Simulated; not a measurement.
# In⁺ in [Kr] 4d10 5s2: an all-electron calculation

What are the levels of the indium ion In+, how large are its shells, and how does its energy divide?

Method: scalar-relativistic Kohn-Sham, r2SCAN, spin-polarised, spherical densities, finite nucleus. Code: a radial shooting solver on a logarithmic mesh, Libxc functionals.

### 1 Starting point

- element: indium (Z = 49)
- charge: +1
- electrons: 48
- configuration: [Kr] 4d10 5s2
- nuclear rms radius: 4.6156 fm

Outer shells as boxes (Hund's rule):

In⁺
```
[Kr] core
4d [↑↓][↑↓][↑↓][↑↓][↑↓]
5s [↑↓]
```

### 2 The calculation

Input:

```text
Z 49
configuration [Kr] 4d10 5s2
relativity scalar-relativistic
functional r2scan,r2scan
spin polarised
nucleus finite rms 4.6156 fm
c 137.035999084
```

The run is started by

```console
$ python run_ks.py task.json out
```

The same process makes all the runs of this session.

Q: Predict the outcome of this run.

As calculated:

```
                        quantity                   value
                    total energy     -5882.10776 hartree
exchange-correlation share of it                  2.72 %
                            −T/E                  1.0423
          highest occupied level          5s, -15.117 eV
    most extended occupied level  5s up, <r> = 2.48 bohr
 radius at density 0.001 e/bohr³               3.99 bohr
    maxima of the radial density                       4
         ionisation energy, NIST        18.870 (exp.) eV
```

What this shows: The radial density shows 4 maxima for 5 occupied principal shells; where shells overlap, one shows as a shoulder or not at all. −T/E is 1.042: with relativity the kinetic term as defined here no longer equals −E. Minus the highest eigenvalue, 15.117 eV, is 80 % of the tabulated ionisation energy (18.870 eV); the potential of a semilocal functional falls off too fast, so its top eigenvalue is too shallow. 

**Sources of the measured values.**

From NIST: ionisation energy of In⁺ 18.8704 eV.

Run time: the run behind this took 0.27 s on one thread (processor not recorded).
